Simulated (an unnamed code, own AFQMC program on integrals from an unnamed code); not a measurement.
**The tellurium atom (singlet): quantum Monte Carlo beside coupled cluster, def2-SVP**

How near does AFQMC come to the top of the ladder for the tellurium atom (singlet)?

Computed with the unnamed code, Gaussian basis, and an in-house AFQMC program on its integrals; all values are calculated. Level: def2-SVP, frozen cores.

The runs, in order: Full CI; PBE (unrestricted); r2SCAN (unrestricted); PBE0 (unrestricted); B3LYP (unrestricted); wB97M-V (unrestricted); B2PLYP (unrestricted); CCSD(T) on RHF; Full CI; CCSDT(Q) on RHF; CCSDTQ on RHF; Phaseless AFQMC, CISD trial on RHF; Phaseless AFQMC, single-determinant trial on RHF; Free-projection AFQMC, CISD trial on RHF; Phaseless AFQMC, CISD trial on RHF; Phaseless AFQMC, single-determinant trial on RHF; UHF; CCSD(T) on UHF; Full CI; CCSDT(Q) on UHF; CCSDTQ on UHF; Phaseless AFQMC, CISD trial on UHF; Phaseless AFQMC, single-determinant trial on UHF; Free-projection AFQMC, CISD trial on UHF; Phaseless AFQMC, CISD trial on UHF.

3 further runs of the same task are left out: 3 that didn't finish.

## Step 1: The atom

A free atom, in its lowest state of this spin that the program finds. No spin-orbit coupling is included. Elements past krypton take def2 core potentials.

1 atom, charge 0, spin multiplicity 1.

## Step 2: Full CI

in.yaml reads:

```yaml
crystal:
  periodic: [false, false, false]
  atoms:
    - {symbol: Te, position_ang: [0.000000, 0.000000, 0.000000]}
basis:
  gaussian: {orbitals: def2-SVP}
correlation: {method: fci, electrons: outside_noble_gas}
```

Launch:

```sh
$ dft run in.yaml --threads 1 --pin off --events-out ev --progress --plain --max-ram 1382MiB
```

The program printed, cut to the lines that bear on the results:

```text
Functional definition: HF
  name "HF"
  cite "Fock, Z. Phys. 61, 126 (1930) doi:10.1007/BF01340294"
  parent pbe
[...]
212 factors; integrals over basis functions are off by at most 2.5e-8 eV
[...]
mean field -7263.48805678 eV, -266.9282627176 hartree, gradient 2.1e-6 eV, S^2 0.000000; 3 other end points of the search recorded, 0 dependent functions left out; unrestricted orbitals would lower it
[...]
unrestricted determinant -7264.89297821 eV, -266.9798926278 hartree, S^2 1.0194
9 core orbitals not correlated: weight in the atoms' cores, before any rotation towards them, 1.000 or more for the frozen orbitals, at most 0.000 for the correlated occupied ones
reference -7263.48805678 eV, -266.9282627176 hartree; 3, 3 occupied and 14, 14 virtual orbitals, 212 factors
state -7266.28464471 eV, -267.0310354283 hartree
Total energy: -7266.28464471 eV, -267.0310354283 hartree
```

Wall time 1.6 s (1 thread of Arm Neoverse V1, shared host).

From the report: 57,832 determinants, symmetry Ag.

## Step 3: PBE (unrestricted)

in.yaml reads:

```yaml
crystal:
  periodic: [false, false, false]
  atoms:
    - {symbol: Te, position_ang: [0.000000, 0.000000, 0.000000]}
basis:
  gaussian: {orbitals: def2-SVP}
magnetization: {spin_polarized: true, initial_magnetization: 0}
hamiltonian: {xc: {name: PBE}}
output: {orbitals: {seedname: orbitals}}
```

Same command.

The program printed, cut to the lines that bear on the results:

```text
Functional definition: PBE
  name "PBE"
  cite "Perdew, Burke & Ernzerhof, Phys. Rev. Lett. 77, 3865 (1996) doi:10.1103/PhysRevLett.77.3865"
  parent pbe
[...]
144 factors; integrals over basis functions are off by at most 2.4e-4 eV
[...]
mean field -7291.31611391 eV, -267.9509249547 hartree, gradient 1.9e-5 eV, S^2 1.003305; 8 other end points of the search recorded, 0 dependent functions left out
reference -7291.31613278 eV, -267.9509256482 hartree; 12, 12 occupied and 14, 14 virtual orbitals, 144 factors
Total energy: -7291.31613278 eV, -267.9509256482 hartree
```

Wall time 2.6 s (1 thread of Arm Neoverse V1, shared host).

From the report: ⟨S²⟩ of the determinant 1.003 (pure singlet: 0.00). The determinant is far from a pure spin state, so its energy mixes those of several spin states (harmless only where they are near-degenerate, as at dissociation).

## Step 4: r2SCAN (unrestricted)

in.yaml, as its differences from that of step 3:

```diff
@@ -7,3 +7,2 @@
 magnetization: {spin_polarized: true, initial_magnetization: 0}
-hamiltonian: {xc: {name: PBE}}
-output: {orbitals: {seedname: orbitals}}
+hamiltonian: {xc: {name: r2SCAN}}
```

Launched as before.

The program printed, cut to the lines that bear on the results:

```text
Functional definition: r2SCAN
  name "r2SCAN"
  cite "Furness, Kaplan, Ning, Perdew & Sun, J. Phys. Chem. Lett. 11, 8208 (2020) doi:10.1021/acs.jpclett.0c02405"
  cite "Furness, Kaplan, Ning, Perdew & Sun, J. Phys. Chem. Lett. 11, 9248 (2020) doi:10.1021/acs.jpclett.0c03077"
  parent r2scan
[...]
144 factors; integrals over basis functions are off by at most 2.4e-4 eV
[...]
mean field -7294.44741986 eV, -268.0659983257 hartree, gradient 1.9e-5 eV, S^2 1.007545; 10 other end points of the search recorded, 0 dependent functions left out
reference -7294.44742595 eV, -268.0659985496 hartree; 12, 12 occupied and 14, 14 virtual orbitals, 144 factors
Total energy: -7294.44742595 eV, -268.0659985496 hartree
```

Run time: 7.5 s. Hardware: 1 thread of Arm Neoverse V1, shared host.

From the report: ⟨S²⟩ of the determinant 1.008 (pure singlet: 0.00). The determinant is far from a pure spin state, so its energy mixes those of several spin states (harmless only where they are near-degenerate, as at dissociation).

## Step 5: PBE0 (unrestricted)

in.yaml, as its differences from that of step 4:

```diff
@@ -7,2 +7,3 @@
 magnetization: {spin_polarized: true, initial_magnetization: 0}
-hamiltonian: {xc: {name: r2SCAN}}
+hamiltonian: {xc: {name: PBE0}}
+output: {orbitals: {seedname: orbitals}}
```

Same command.

The program printed, cut to the lines that bear on the results:

```text
Functional definition: PBE0
  name "PBE0"
  cite "Adamo & Barone, J. Chem. Phys. 110, 6158 (1999) doi:10.1063/1.478522"
  cite "Perdew, Burke & Ernzerhof, Phys. Rev. Lett. 77, 3865 (1996) doi:10.1103/PhysRevLett.77.3865"
  parent pbe
[...]
144 factors; integrals over basis functions are off by at most 2.4e-4 eV
[...]
mean field -7291.90920443 eV, -267.9727206293 hartree, gradient 1.6e-5 eV, S^2 1.005881; 5 other end points of the search recorded, 0 dependent functions left out
reference -7291.90921856 eV, -267.9727211484 hartree; 12, 12 occupied and 14, 14 virtual orbitals, 144 factors
Total energy: -7291.90921856 eV, -267.9727211484 hartree
```

Wall time 1.7 s (1 thread of Arm Neoverse V1, shared host).

From the report: ⟨S²⟩ of the determinant 1.006 (pure singlet: 0.00). The determinant is far from a pure spin state, so its energy mixes those of several spin states (harmless only where they are near-degenerate, as at dissociation).

## Step 6: B3LYP (unrestricted)

in.yaml, as its differences from that of step 5:

```diff
@@ -7,3 +7,2 @@
 magnetization: {spin_polarized: true, initial_magnetization: 0}
-hamiltonian: {xc: {name: PBE0}}
-output: {orbitals: {seedname: orbitals}}
+hamiltonian: {xc: {name: B3LYP}}
```

The command is unchanged.

The program printed, cut to the lines that bear on the results:

```text
Functional definition: B3LYP
  name "B3LYP"
  cite "Stephens, Devlin, Chabalowski & Frisch, J. Phys. Chem. 98, 11623 (1994) doi:10.1021/j100096a001"
  cite "Becke, Phys. Rev. A 38, 3098 (1988) doi:10.1103/PhysRevA.38.3098"
  cite "Lee, Yang & Parr, Phys. Rev. B 37, 785 (1988) doi:10.1103/PhysRevB.37.785"
  cite "Vosko, Wilk & Nusair, Can. J. Phys. 58, 1200 (1980) doi:10.1139/p80-159"
[...]
144 factors; integrals over basis functions are off by at most 2.4e-4 eV
[...]
mean field -7294.11755474 eV, -268.0538760062 hartree, gradient 5.3e-5 eV, S^2 1.003932; 5 other end points of the search recorded, 0 dependent functions left out
reference -7294.11769633 eV, -268.0538812096 hartree; 12, 12 occupied and 14, 14 virtual orbitals, 144 factors
Total energy: -7294.11769633 eV, -268.0538812096 hartree
```

Wall time 1.7 s (1 thread of Arm Neoverse V1, shared host).

From the report: ⟨S²⟩ of the determinant 1.004 (pure singlet: 0.00). The determinant is far from a pure spin state, so its energy mixes those of several spin states (harmless only where they are near-degenerate, as at dissociation).

## Step 7: wB97M-V (unrestricted)

in.yaml, as its differences from that of step 6:

```diff
@@ -7,2 +7,3 @@
 magnetization: {spin_polarized: true, initial_magnetization: 0}
-hamiltonian: {xc: {name: B3LYP}}
+hamiltonian: {xc: {name: wB97M-V}}
+output: {orbitals: {seedname: orbitals}}
```

Launched as before.

The program printed, cut to the lines that bear on the results:

```text
Functional definition: wB97M-V
  name "wB97M-V"
  cite "Mardirossian & Head-Gordon, J. Chem. Phys. 144, 214110 (2016) doi:10.1063/1.4952647"
  cite "Becke, J. Chem. Phys. 107, 8554 (1997) doi:10.1063/1.475007"
  cite "Vydrov & Van Voorhis, J. Chem. Phys. 133, 244103 (2010) doi:10.1063/1.3521275"
  # Of w^i u^j: cxij and so on, Table III.
[...]
  gx(w, u) = 1 - cx + cx01*u + cx10*w
[...]
144 factors; integrals over basis functions are off by at most 2.4e-4 eV
54 factors; integrals over basis functions are off by at most 4.4e-5 eV
[...]
mean field -7290.96318348 eV, -267.9379550006 hartree, gradient 8.2e-6 eV, S^2 1.004950; 4 other end points of the search recorded, 0 dependent functions left out
reference -7290.96320461 eV, -267.9379557771 hartree; 12, 12 occupied and 14, 14 virtual orbitals, 144 factors
Total energy: -7290.96320461 eV, -267.9379557771 hartree
```

It took 5.5 s on 1 thread of Arm Neoverse V1, shared host.

From the report: ⟨S²⟩ of the determinant 1.005 (pure singlet: 0.00). The determinant is far from a pure spin state, so its energy mixes those of several spin states (harmless only where they are near-degenerate, as at dissociation).

## Step 8: B2PLYP (unrestricted)

in.yaml, as its differences from that of step 7:

```diff
@@ -7,3 +7,3 @@
 magnetization: {spin_polarized: true, initial_magnetization: 0}
-hamiltonian: {xc: {name: wB97M-V}}
-output: {orbitals: {seedname: orbitals}}
+hamiltonian: {xc: {name: B2PLYP}}
+correlation: {electrons: outside_noble_gas}
```

Launched as before.

The program printed, cut to the lines that bear on the results:

```text
Functional definition: B2PLYP
  name "B2PLYP"
  cite "Grimme, J. Chem. Phys. 124, 034108 (2006) doi:10.1063/1.2148954"
  cite "Becke, Phys. Rev. A 38, 3098 (1988) doi:10.1103/PhysRevA.38.3098"
  cite "Lee, Yang & Parr, Phys. Rev. B 37, 785 (1988) doi:10.1103/PhysRevB.37.785"
[...]
144 factors; integrals over basis functions are off by at most 2.4e-4 eV
[...]
mean field -7283.42525488 eV, -267.6609412337 hartree, gradient 2.2e-6 eV, S^2 1.008622; 4 other end points of the search recorded, 0 dependent functions left out
9 core orbitals not correlated: weight in the atoms' cores, before any rotation towards them, 1.000 or more for the frozen orbitals, at most 0.000 for the correlated occupied ones
reference -7283.42534515 eV, -267.6609445513 hartree; 3, 3 occupied and 14, 14 virtual orbitals, 144 factors
second order -1.95011943 eV of doubles, -0.00000000 eV of singles
Total energy: -7283.95187740 eV, -267.6802942545 hartree
```

Wall time 1.3 s (1 thread of Arm Neoverse V1, shared host).

From the report: ⟨S²⟩ of the determinant 1.009 (pure singlet: 0.00). The determinant is far from a pure spin state, so its energy mixes those of several spin states (harmless only where they are near-degenerate, as at dissociation).

## Step 9: CCSD(T) on RHF

in.yaml reads:

```yaml
crystal:
  periodic: [false, false, false]
  atoms:
    - {symbol: Te, position_ang: [0.000000, 0.000000, 0.000000]}
basis:
  gaussian: {orbitals: def2-SVP}
magnetization: {spin_polarized: false}
correlation: {method: ccsd_t, electrons: outside_noble_gas, hamiltonian_folder: ham}
```

The command is unchanged.

The program printed, cut to the lines that bear on the results:

```text
Functional definition: HF
  name "HF"
  cite "Fock, Z. Phys. 61, 126 (1930) doi:10.1007/BF01340294"
  parent pbe
[...]
144 factors; integrals over basis functions are off by at most 2.4e-4 eV
[...]
mean field -7263.48805716 eV, -266.9282627316 hartree, gradient 1.6e-6 eV, S^2 0.000000; 4 other end points of the search recorded, 0 dependent functions left out; unrestricted orbitals would lower it
[...]
reference -7263.48805716 eV, -266.9282627316 hartree; 3, 3 occupied and 14, 14 virtual orbitals, 144 factors
second order -1.90754685 eV of doubles, -0.00000000 eV of singles
cycle   1  -2.26850730 eV  change   -3.6e-1 eV  update   6.4e-2
[...]
cycle  10  -2.59921894 eV  change   -1.8e-7 eV  update   5.1e-7
perturbative correction -0.10918824 eV, -0.0040125939 hartree
Total energy: -7266.19646434 eV, -267.0277948598 hartree
```

It took 0.27 s on 1 thread of Arm Neoverse V1, shared host.

From the report: correlation -2.7084 eV; T1 0.008; largest double amplitude 0.30.

This run also writes the integrals to the folder ham.

## Step 10: Full CI

in.yaml reads:

```yaml
hamiltonian:
  integrals:
    folder: ../ham
correlation: {method: fci}
```

The command is unchanged.

The program printed:

```text
Functional definition: HF
  name "HF"
  cite "Fock, Z. Phys. 61, 126 (1930) doi:10.1007/BF01340294"
  parent pbe
  exchange = exact_x
  correlation = 0
reference -7263.48805716 eV, -266.9282627316 hartree; 3, 3 occupied and 14, 14 virtual orbitals, 144 factors
state -7266.28458445 eV, -267.0310332139 hartree
Total energy: -7266.28458445 eV, -267.0310332139 hartree
```

Run time: 1.4 s. Hardware: 1 thread of Arm Neoverse V1, shared host.

From the report: 57,832 determinants.

## Step 11: CCSDT(Q) on RHF

in.yaml reads:

```yaml
crystal:
  periodic: [false, false, false]
  atoms:
    - {symbol: Te, position_ang: [0.000000, 0.000000, 0.000000]}
basis:
  gaussian: {orbitals: def2-SVP}
magnetization: {spin_polarized: false}
correlation: {method: ccsdt_q, electrons: outside_noble_gas}
```

Same command.

The program printed, cut to the lines that bear on the results:

```text
Functional definition: HF
  name "HF"
  cite "Fock, Z. Phys. 61, 126 (1930) doi:10.1007/BF01340294"
  parent pbe
[...]
212 factors; integrals over basis functions are off by at most 2.5e-8 eV
[...]
mean field -7263.48805678 eV, -266.9282627176 hartree, gradient 2.1e-6 eV, S^2 0.000000; 4 other end points of the search recorded, 0 dependent functions left out; unrestricted orbitals would lower it
[...]
reference -7263.48805678 eV, -266.9282627176 hartree; 3, 3 occupied and 14, 14 virtual orbitals, 212 factors
second order -1.90761721 eV of doubles, -0.00000000 eV of singles
cycle   1  -2.26857198 eV  change   -3.6e-1 eV  update   6.5e-2
[...]
cycle  13  -2.74630708 eV  change   -4.5e-7 eV  update   1.4e-7
perturbative correction -0.04408276 eV, -0.0016200115 hartree
Total energy: -7266.27844662 eV, -267.0308076527 hartree
```

Run time: 0.48 s. Hardware: 1 thread of Arm Neoverse V1, shared host.

From the report: correlation -2.7904 eV; T1 0.007; largest double amplitude 0.44.

## Step 12: CCSDTQ on RHF

in.yaml, as its differences from that of step 11:

```diff
@@ -7,2 +7,2 @@
 magnetization: {spin_polarized: false}
-correlation: {method: ccsdt_q, electrons: outside_noble_gas}
+correlation: {method: ccsdtq, electrons: outside_noble_gas}
```

Launched as before.

The program printed, cut to the lines that bear on the results:

```text
Functional definition: HF
  name "HF"
  cite "Fock, Z. Phys. 61, 126 (1930) doi:10.1007/BF01340294"
  parent pbe
[...]
212 factors; integrals over basis functions are off by at most 2.5e-8 eV
[...]
mean field -7263.48805678 eV, -266.9282627176 hartree, gradient 2.1e-6 eV, S^2 0.000000; 4 other end points of the search recorded, 0 dependent functions left out; unrestricted orbitals would lower it
[...]
9 core orbitals not correlated: weight in the atoms' cores, before any rotation towards them, 1.000 or more for the frozen orbitals, at most 0.000 for the correlated occupied ones
reference -7263.48805678 eV, -266.9282627176 hartree; 3, 3 occupied and 14, 14 virtual orbitals, 212 factors
second order -1.90761721 eV of doubles, -0.00000000 eV of singles
cycle   1  -2.26857198 eV  change   -3.6e-1 eV  update   6.5e-2
[...]
cycle  15  -2.79613799 eV  change    3.0e-7 eV  update   9.9e-8
Total energy: -7266.28419477 eV, -267.0310188933 hartree
```

Wall time 1.6 s (1 thread of Arm Neoverse V1, shared host).

From the report: correlation -2.7961 eV; T1 0.007; largest double amplitude 0.49.

(Continued in part 2 of 3.)
